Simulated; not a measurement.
# GaH4+ (singlet): one geometry, many settings at distance H3–H5 = 0.620 Å

What do other methods and options give for GaH4+ (singlet) at this geometry, and how long do they take?

The runs use an electronic-structure code, Gaussian basis; the settings change from run to run.

45 further runs of the same task are left out: 24 for a known fault of the program, 16 that didn't finish, 5 set aside as unsound or not needed.

## Step 1: What is computed

The geometry derives from a PBE0/def2-TZVP stationary point (not a proven minimum). One bond is set to the value named and the two fragments are kept rigid. No spin-orbit coupling is included. The filled d shell of Ga may be among the frozen orbitals whatever the setting's name suggests; the logs give the count.

5 atoms, charge 1, spin multiplicity 1.

Atoms are counted from 1 here; the program's logs count them from 0.

Bond lengths: Ga1–H2 1.527 Å, Ga1–H4 1.527 Å, H3–H5 0.620 Å. Angles: H2–Ga1–H4 169.3°.

## Step 2: HF/def2-mTZVP

Input file in.yaml:

```yaml
crystal:
  periodic: [false, false, false]
  atoms:
    - {symbol: Ga, position_ang: [0.000000, -0.001982, -0.055194]}
    - {symbol: H, position_ang: [0.000000, 1.518691, -0.197915]}
    - {symbol: H, position_ang: [0.000000, 0.380540, 2.106890]}
    - {symbol: H, position_ang: [0.000000, -1.522655, -0.197915]}
    - {symbol: H, position_ang: [0.000000, -0.239460, 2.106890]}
basis:
  gaussian: {orbitals: def2-mTZVP}
total_charge: 1
magnetization: {spin_polarized: true, initial_magnetization: 0}
hamiltonian: {xc: hf}
scf: {lower_state_search: off}
output: {forces: true, orbitals: {seedname: orbitals}}
```

Run with:

```console
$ dft run in.yaml --threads 1 --pin off --events-out ev --progress --plain --max-ram 2393MiB
```

Standard output:

```text
Functional definition: HF
  name "HF"
  cite "Fock, Z. Phys. 61, 126 (1930) doi:10.1007/BF01340294"
  parent pbe
  exchange = exact_x
  correlation = 0
these checks for a lower state are left out or cut short: stability, starts, cluster_reference, orbital_swaps, neighbouring_geometries, increment
478 factors; integrals over basis functions are off by at most 6.9e-4 eV
mean field evaluation 1: about -52387.6685 eV, gradient 6.5e0 eV
mean field evaluation 2: about -52387.7327 eV, gradient 6.6e0 eV
mean field evaluation 4: about -52388.2280 eV, gradient 8.9e-1 eV
mean field evaluation 8: about -52388.2296 eV, gradient 1.1e-4 eV
mean field -52388.22960262 eV, -1925.2319278787 hartree, gradient 9.1e-7 eV, S^2 0.000000; 0 other end points of the search recorded, 0 dependent functions left out
the calculation of the forces begins
reference -52388.22960262 eV, -1925.2319278787 hartree; 17, 17 occupied and 31, 31 virtual orbitals, 478 factors
Total energy: -52388.22960262 eV, -1925.2319278787 hartree
Atom 0 at     0.000000    -0.001982    -0.055194 Å, force    -0.000000     0.038767    -0.365913 eV/Å
Atom 1 at     0.000000     1.518691    -0.197915 Å, force    -0.000000     0.018608    -0.020864 eV/Å
Atom 2 at     0.000000     0.380540     2.106890 Å, force     0.000000     6.753147     0.150399 eV/Å
Atom 3 at     0.000000    -1.522655    -0.197915 Å, force     0.000000    -0.022388     0.034891 eV/Å
Atom 4 at     0.000000    -0.239460     2.106890 Å, force     0.000000    -6.788133     0.201487 eV/Å
Dipole moment:     0.000000     0.002811     0.152798 e Å
Checks for a lower state left out: stability, starts, cluster_reference, orbital_swaps, neighbouring_geometries, increment
```

Run time: 0.45 s. Hardware: 1 thread of Arm Neoverse V1, shared host.

From the report: ⟨S²⟩ of the determinant 0.000 (pure singlet: 0.00).

## Step 3: BCCD on RHF/cc-pVDZ

in.yaml: that of step 2 with these lines changed.

```diff
@@ -9,7 +9,6 @@
 basis:
-  gaussian: {orbitals: def2-mTZVP}
+  gaussian: {orbitals: cc-pVDZ}
 total_charge: 1
-magnetization: {spin_polarized: true, initial_magnetization: 0}
-hamiltonian: {xc: hf}
-scf: {lower_state_search: off}
-output: {forces: true, orbitals: {seedname: orbitals}}
+magnetization: {spin_polarized: false}
+correlation: {method: bccd, electrons: outside_noble_gas, diis_vectors: 12}
+output: {forces: true}
```

Same command.

Standard output:

```text
Functional definition: HF
  name "HF"
  cite "Fock, Z. Phys. 61, 126 (1930) doi:10.1007/BF01340294"
  parent pbe
  exchange = exact_x
  correlation = 0
492 factors; integrals over basis functions are off by at most 1.4e-3 eV
mean field evaluation 1: about -52387.0115 eV, gradient 8.5e0 eV
mean field evaluation 2: about -52387.0133 eV, gradient 8.5e0 eV
mean field evaluation 4: about -52387.4472 eV, gradient 2.2e-1 eV
mean field evaluation 8: about -52387.4467 eV, gradient 7.7e-6 eV
mean field -52387.44673079 eV, -1925.2031578699 hartree, gradient 7.7e-6 eV, S^2 0.000000; 0 other end points of the search recorded, 0 dependent functions left out
14 core orbitals not correlated: weight in the atoms' cores, before any rotation towards them, 0.997 or more for the frozen orbitals, at most 0.002 for the correlated occupied ones
reference -52387.44673079 eV, -1925.2031578699 hartree; 3, 3 occupied and 30, 30 virtual orbitals, 492 factors
second order -2.07694224 eV of doubles, -0.00000000 eV of singles
cycle   1  -2.53973433 eV  change   -4.6e-1 eV  update   4.9e-2
cycle   2  -2.71971915 eV  change   -1.8e-1 eV  update   1.7e-2
cycle   3  -2.72188131 eV  change   -2.2e-3 eV  update   4.2e-3
cycle   4  -2.72200944 eV  change   -1.3e-4 eV  update   1.2e-3
cycle   5  -2.72195669 eV  change    5.3e-5 eV  update   4.2e-4
cycle   6  -2.72191843 eV  change    3.8e-5 eV  update   8.2e-5
cycle   7  -2.72194347 eV  change   -2.5e-5 eV  update   1.9e-5
cycle   8  -2.72195079 eV  change   -7.3e-6 eV  update   5.0e-6
the calculation of the forces begins
Total energy: -52390.16868159 eV, -1925.3031877165 hartree
Atom 0 at     0.000000    -0.001982    -0.055194 Å, force     0.000000     0.045376    -0.178999 eV/Å
Atom 1 at     0.000000     1.518691    -0.197915 Å, force     0.000000     0.215744    -0.042355 eV/Å
Atom 2 at     0.000000     0.380540     2.106890 Å, force    -0.000000     8.402553     0.074591 eV/Å
Atom 3 at     0.000000    -1.522655    -0.197915 Å, force    -0.000000    -0.221990     0.010118 eV/Å
Atom 4 at     0.000000    -0.239460     2.106890 Å, force    -0.000000    -8.441683     0.136646 eV/Å
Dipole moment:     0.000000     0.002616     0.174987 e Å
```

Wall time 1.2 s (1 thread of Arm Neoverse V1, shared host).

From the report: correlation -2.7220 eV; largest double amplitude 0.08.

## Step 4: CCSD/def2-SVPD

in.yaml: that of step 3 with these lines changed.

```diff
@@ -9,6 +9,7 @@
 basis:
-  gaussian: {orbitals: cc-pVDZ}
+  gaussian: {orbitals: def2-SVPD}
 total_charge: 1
 magnetization: {spin_polarized: false}
-correlation: {method: bccd, electrons: outside_noble_gas, diis_vectors: 12}
+hamiltonian: {xc: {name: PBE0}, pseudopotentials: {relativity: scalar}}
+correlation: {method: ccsd, electrons: valence}
 output: {forces: true}
```

Same command.

Standard output:

```text
Functional definition: PBE0
  name "PBE0"
  cite "Adamo & Barone, J. Chem. Phys. 110, 6158 (1999) doi:10.1063/1.478522"
  cite "Perdew, Burke & Ernzerhof, Phys. Rev. Lett. 77, 3865 (1996) doi:10.1103/PhysRevLett.77.3865"
  parent pbe
  parameter a = 0.25
  parameter kappa = 0.804
  parameter beta = 0.06672455060314922
  exchange = (1 - a)*pbe_x(kappa = kappa, mu = beta*pi^2/3) + a*exact_x
  correlation = pbe_c(beta = beta)
686 factors; integrals over basis functions are off by at most 1.5e-3 eV
mean field evaluation 1: about -52828.5672 eV, gradient 1.5e1 eV
mean field evaluation 2: about -52828.5754 eV, gradient 1.5e1 eV
mean field evaluation 4: about -52829.0885 eV, gradient 2.7e0 eV
mean field evaluation 8: about -52829.0966 eV, gradient 1.3e-2 eV
mean field evaluation 16: about -52829.0966 eV, gradient 5.3e-6 eV
mean field -52829.09662141 eV, -1941.4334919890 hartree, gradient 5.3e-6 eV, S^2 0.000000; 0 other end points of the search recorded, 0 dependent functions left out
9 core orbitals not correlated: weight in the atoms' cores, before any rotation towards them, 1.000 or more for the frozen orbitals, at most 0.000 for the correlated occupied ones
reference -52790.84069846 eV, -1940.0276127512 hartree; 8, 8 occupied and 53, 53 virtual orbitals, 686 factors
second order -6.60351441 eV of doubles, -0.31806458 eV of singles
cycle   1  -6.43024092 eV  change    4.7e-1 eV  update   8.5e-2
cycle   2  -6.79372687 eV  change   -3.6e-1 eV  update   2.9e-2
cycle   3  -6.84537577 eV  change   -5.2e-2 eV  update   8.3e-3
cycle   4  -6.84352868 eV  change    1.8e-3 eV  update   1.7e-3
cycle   5  -6.84399996 eV  change   -4.7e-4 eV  update   7.7e-4
cycle   6  -6.84413475 eV  change   -1.3e-4 eV  update   2.2e-4
cycle   7  -6.84406012 eV  change    7.5e-5 eV  update   6.2e-5
cycle   8  -6.84406716 eV  change   -7.0e-6 eV  update   1.3e-5
cycle   9  -6.84407008 eV  change   -2.9e-6 eV  update   3.3e-6
the calculation of the forces begins
Total energy: -52797.68476853 eV, -1940.2791276875 hartree
Relativity: scalar
Atom 0 at     0.000000    -0.001982    -0.055194 Å, force     0.000000     0.045614    -0.236857 eV/Å
Atom 1 at     0.000000     1.518691    -0.197915 Å, force     0.000000    -0.191199     0.014610 eV/Å
Atom 2 at     0.000000     0.380540     2.106890 Å, force     0.000000     8.287993     0.050095 eV/Å
Atom 3 at     0.000000    -1.522655    -0.197915 Å, force     0.000000     0.185180     0.066433 eV/Å
Atom 4 at     0.000000    -0.239460     2.106890 Å, force    -0.000000    -8.327588     0.105718 eV/Å
Dipole moment:    -0.000000     0.002652     0.165393 e Å
```

It took 6.5 s on 1 thread of Arm Neoverse V1, shared host.

From the report: correlation -6.8441 eV; T1 0.014; largest double amplitude 0.07. The orbitals are Kohn-Sham ones, so correlation energy and T1 don't compare with those on Hartree-Fock orbitals.

## Step 5: CASCI(6,4)/cc-pVDZ

in.yaml: that of step 4 with these lines changed.

```diff
@@ -9,7 +9,6 @@
 basis:
-  gaussian: {orbitals: def2-SVPD}
+  gaussian: {orbitals: cc-pVDZ}
 total_charge: 1
-magnetization: {spin_polarized: false}
-hamiltonian: {xc: {name: PBE0}, pseudopotentials: {relativity: scalar}}
-correlation: {method: ccsd, electrons: valence}
+correlation: {active_space: {window: {electrons: 6, orbitals: 4}, fixed_orbitals: true, states: [{multiplicity: 1, weights: [1, 1, 0.5]}]}}
+accuracy: high
 output: {forces: true}
```

Launched as before.

Standard output:

```text
Functional definition: HF
  name "HF"
  cite "Fock, Z. Phys. 61, 126 (1930) doi:10.1007/BF01340294"
  parent pbe
  exchange = exact_x
  correlation = 0
1004 factors; integrals over basis functions are off by at most 4.5e-9 eV
mean field evaluation 1: about -52387.0099 eV, gradient 8.6e0 eV
mean field evaluation 2: about -52387.0129 eV, gradient 8.6e0 eV
mean field evaluation 4: about -52387.4473 eV, gradient 2.2e-1 eV
mean field evaluation 8: about -52387.4468 eV, gradient 2.4e-4 eV
mean field -52387.44683573 eV, -1925.2031617264 hartree, gradient 1.1e-8 eV, S^2 0.000000; 0 other end points of the search recorded, 0 dependent functions left out
reference -52387.44683573 eV, -1925.2031617264 hartree; 17, 17 occupied and 30, 30 virtual orbitals, 1004 factors
state -52387.48953373 eV, -1925.2047308489 hartree
state -52379.88460195 eV, -1924.9252547606 hartree
state -52376.63003356 eV, -1924.8056515785 hartree
the calculation of the forces begins
Total energy: -52382.27566098 eV, -1925.0131245595 hartree
Atom 0 at     0.000000    -0.001982    -0.055194 Å, force     0.000000     0.037906     0.389231 eV/Å
Atom 1 at     0.000000     1.518691    -0.197915 Å, force    -0.000000     1.110662    -0.173746 eV/Å
Atom 2 at     0.000000     0.380540     2.106890 Å, force     0.000000     8.339255    -0.073349 eV/Å
Atom 3 at     0.000000    -1.522655    -0.197915 Å, force     0.000000    -1.107293    -0.131541 eV/Å
Atom 4 at     0.000000    -0.239460     2.106890 Å, force    -0.000000    -8.380530    -0.010595 eV/Å
Dipole moment:    -0.000000     0.005298     0.180188 e Å
```

Wall time 2.1 s (1 thread of Arm Neoverse V1, shared host).

From the report: 10 determinants; active occupations (of the averaged states) 2.00, 1.80, 1.60, 0.60.

## Step 6: CASSCF(6,7)/def2-SVP

in.yaml: that of step 5 with these lines changed.

```diff
@@ -9,6 +9,5 @@
 basis:
-  gaussian: {orbitals: cc-pVDZ}
+  gaussian: {orbitals: def2-SVP}
 total_charge: 1
-correlation: {active_space: {window: {electrons: 6, orbitals: 4}, fixed_orbitals: true, states: [{multiplicity: 1, weights: [1, 1, 0.5]}]}}
-accuracy: high
+correlation: {active_space: {window: {electrons: 6, orbitals: 7}, states: [{multiplicity: 1, weights: [1, 0.5]}, {multiplicity: 3, weights: [1]}]}}
 output: {forces: true}
```

Launched as before.

Standard output:

```text
Functional definition: HF
  name "HF"
  cite "Fock, Z. Phys. 61, 126 (1930) doi:10.1007/BF01340294"
  parent pbe
  exchange = exact_x
  correlation = 0
870 factors; integrals over basis functions are off by at most 2.1e-7 eV
mean field evaluation 1: about -52381.1410 eV, gradient 8.7e0 eV
mean field evaluation 2: about -52381.1514 eV, gradient 8.8e0 eV
mean field evaluation 4: about -52381.5885 eV, gradient 9.6e-1 eV
mean field evaluation 8: about -52381.5890 eV, gradient 1.1e-4 eV
mean field -52381.58903078 eV, -1924.9878913650 hartree, gradient 8.6e-7 eV, S^2 0.000000; 0 other end points of the search recorded, 0 dependent functions left out
reference -52381.58903078 eV, -1924.9878913650 hartree; 17, 17 occupied and 35, 35 virtual orbitals, 870 factors
state -52382.82949787 eV, -1925.0334776897 hartree
state -52376.62778999 eV, -1924.8055691287 hartree
state -52376.63415807 eV, -1924.8058031511 hartree
the calculation of the forces begins
Total energy: -52379.11102037 eV, -1924.8968261621 hartree
Atom 0 at     0.000000    -0.001982    -0.055194 Å, force     0.000000    -0.018336     0.313512 eV/Å
Atom 1 at     0.000000     1.518691    -0.197915 Å, force     0.000000     1.537679    -0.275340 eV/Å
Atom 2 at     0.000000     0.380540     2.106890 Å, force     0.000000     8.438977     0.074780 eV/Å
Atom 3 at     0.000000    -1.522655    -0.197915 Å, force    -0.000000    -1.494110    -0.235739 eV/Å
Atom 4 at     0.000000    -0.239460     2.106890 Å, force     0.000000    -8.464210     0.122788 eV/Å
Dipole moment:    -0.000000     0.009499     0.130880 e Å
```

Wall time 6 s (1 thread of Arm Neoverse V1, shared host).

From the report: 1,225 determinants; active occupations (of the averaged states) 1.98, 1.94, 1.38, 0.60, 0.07, 0.02, 0.01.

## Step 7: The runs in one table

Where basis and cores are those of an earlier FCI/cc-pVDZ run (-52390.1998 eV), and the state is the same kind, the miss against it is given.

| level | correlated | functions | energy (eV) | from FCI (meV) | time |
| --- | --- | --- | --- | --- | --- |
| HF/def2-mTZVP |  | 48 | -52388.2296 |  | 0.45 s |
| BCCD on RHF/cc-pVDZ | outside noble gas | 47 | -52390.1687 | 31.1 | 1.2 s |
| CCSD/def2-SVPD (on PBE0 orbitals, relativity set) | valence | 70 | -52797.6848 |  | 6.5 s |
| CASCI(6,4)/cc-pVDZ (mean of several states) |  | 47 | -52382.2757 |  | 2.1 s |
| CASSCF(6,7)/def2-SVP (mean of several states) |  | 52 | -52379.1110 |  | 6 s |

## Step 8: What came out

```
quantity                                                     value
    runs                                                         5
quickest                                     HF/def2-mTZVP, 0.45 s
 slowest  CCSD/def2-SVPD (on PBE0 orbitals, relativity set), 6.5 s
```

**Reading.** Total energies in different bases, with other cores or another treatment of relativity can't be set against each other. CCSD/def2-SVPD (on PBE0 orbitals, relativity set) took 15 times as long as HF/def2-mTZVP; the jobs differ in more than the method.
